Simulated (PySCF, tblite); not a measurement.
**C₅H₁₁NO: infrared bands and NMR shifts**

What infrared bands and NMR shifts should C₅H₁₁NO (`CCCNC(C)=O`) show?

The runs use tblite 0.8.0 and PySCF 2.14.0, with density-fitted response routines of our own; the level of theory stands in each step. All values are computed, except where a source is named. Atoms are numbered from 0 throughout.

### Step 1. Starting geometry

18 atoms, charge 0, multiplicity 1; geometry from: GFN2-xTB.

Bonds of the start (Å): C0–C1 1.52, C1–C2 1.53, C2–N3 1.44, N3–C4 1.35, C4–C5 1.52, C4–O6 1.21, C0–H7 1.09, C0–H8 1.09, C0–H9 1.09, C1–H10 1.09, C1–H11 1.09, C2–H12 1.10, C2–H13 1.09, N3–H14 1.01, C5–H15 1.09, C5–H16 1.09, C5–H17 1.09.

### Step 2. Vibrational analysis with GFN2-xTB

What the job is given:

```
{"job": {"kind": "ir", "xc": "GFN2-xTB", "basis": "xTB"}, "charge": 0, "multiplicity": 1}
C     -1.924912     0.902118    -0.598009
C     -1.811981    -0.322215     0.301414
C     -0.614286    -1.196636    -0.074445
N      0.641179    -0.507539     0.111348
C      1.473559    -0.196867    -0.910088
C      2.696179     0.586774    -0.472087
O      1.263794    -0.527057    -2.056447
H     -2.786661     1.503876    -0.319382
H     -1.033594     1.520347    -0.518774
H     -2.033314     0.598716    -1.636225
H     -2.717343    -0.925507     0.218030
H     -1.716529    -0.007540     1.344235
H     -0.618362    -2.112393     0.528250
H     -0.659933    -1.467125    -1.131648
H      0.850690    -0.174508     1.038998
H      3.320807     0.786306    -1.337417
H      2.396149     1.530536    -0.021502
H      3.265797     0.015031     0.257335
```

**Question.** This job is followed by: GIAO PBE0/pcSseg-1 NMR shielding, non-relativistic, gas phase. Predict these results of the whole session: strongest single infrared mode (GFN2-xTB); zero-point energy (GFN2-xTB); 13C shifts against TMS (PBE0/pcSseg-1); 1H shifts against TMS (PBE0/pcSseg-1, means over atoms taken as alike); 15N shifts against NH3 (PBE0/pcSseg-1); 17O shifts against H2O (PBE0/pcSseg-1).

As calculated:

| quantity | value |
| --- | --- |
| strongest single infrared mode (GFN2-xTB) | 1756 cm⁻¹, 495 km/mol |
| zero-point energy (GFN2-xTB) | 97.7 kcal/mol |
| 13C shifts against TMS (PBE0/pcSseg-1) | 169.2, 41.8, 28.7, 24.2, 12.8 ppm |
| 1H shifts against TMS (PBE0/pcSseg-1, means over atoms taken as alike) | 4.09, 3.57, 1.90, 1.32, 0.99 ppm |
| 15N shifts against NH3 (PBE0/pcSseg-1) | 134.0 ppm |
| 17O shifts against H2O (PBE0/pcSseg-1) | 420.5 ppm |
| measured, and computed on the same scale | C2 δ 40.7, 41.8; C1 δ 22.5, 28.7; C0 δ 11.1, 12.8; H12 δ 3.18, 3.57; H10 δ 1.55, 1.32; H7 δ 0.96, 0.99 ppm |

**Reading.** No mode is imaginary among the 48: a minimum at this level. The strongest single mode, at 1756 cm⁻¹, moves mainly C4 and O6. GFN2-xTB is a fitted tight-binding method: band positions and strengths are rough. Its intensities can rank the bands wrongly. At PBE0/pcSseg-1: The widest tensor belongs to O6: span 745 ppm, with a paramagnetic part of -487 ppm. Against the measured 13C shifts the unscaled results are off by 3.0 ppm on average (signed mean +3.0, 3 signals). Against the measured 1H shifts the unscaled results are off by 0.22 ppm on average (signed mean +0.07, 3 signals). Vibration, temperature and solvent are missing from the calculation, and it holds one conformer, so part of the miss against the measured shifts is not the functional's.

**Sources of the measured values.**

Pretsch, Buehlmann, Badertscher, Structure Determination of Organic Compounds, 4th ed. (2009) reports, for a solution: 13C shift of C2 against TMS 40.7 ppm; 13C shift of C1 against TMS 22.5 ppm; 13C shift of C0 against TMS 11.1 ppm; 1H shift of H12, H13 against TMS 3.18 ppm; 1H shift of H10, H11 against TMS 1.55 ppm; 1H shift of H7, H8, H9 against TMS 0.96 ppm.

One of the runs behind this, the PBE0/pcSseg-1 NMR shielding run (18 atoms in its input), needed 36 s (wall time) on one thread (processor not recorded).
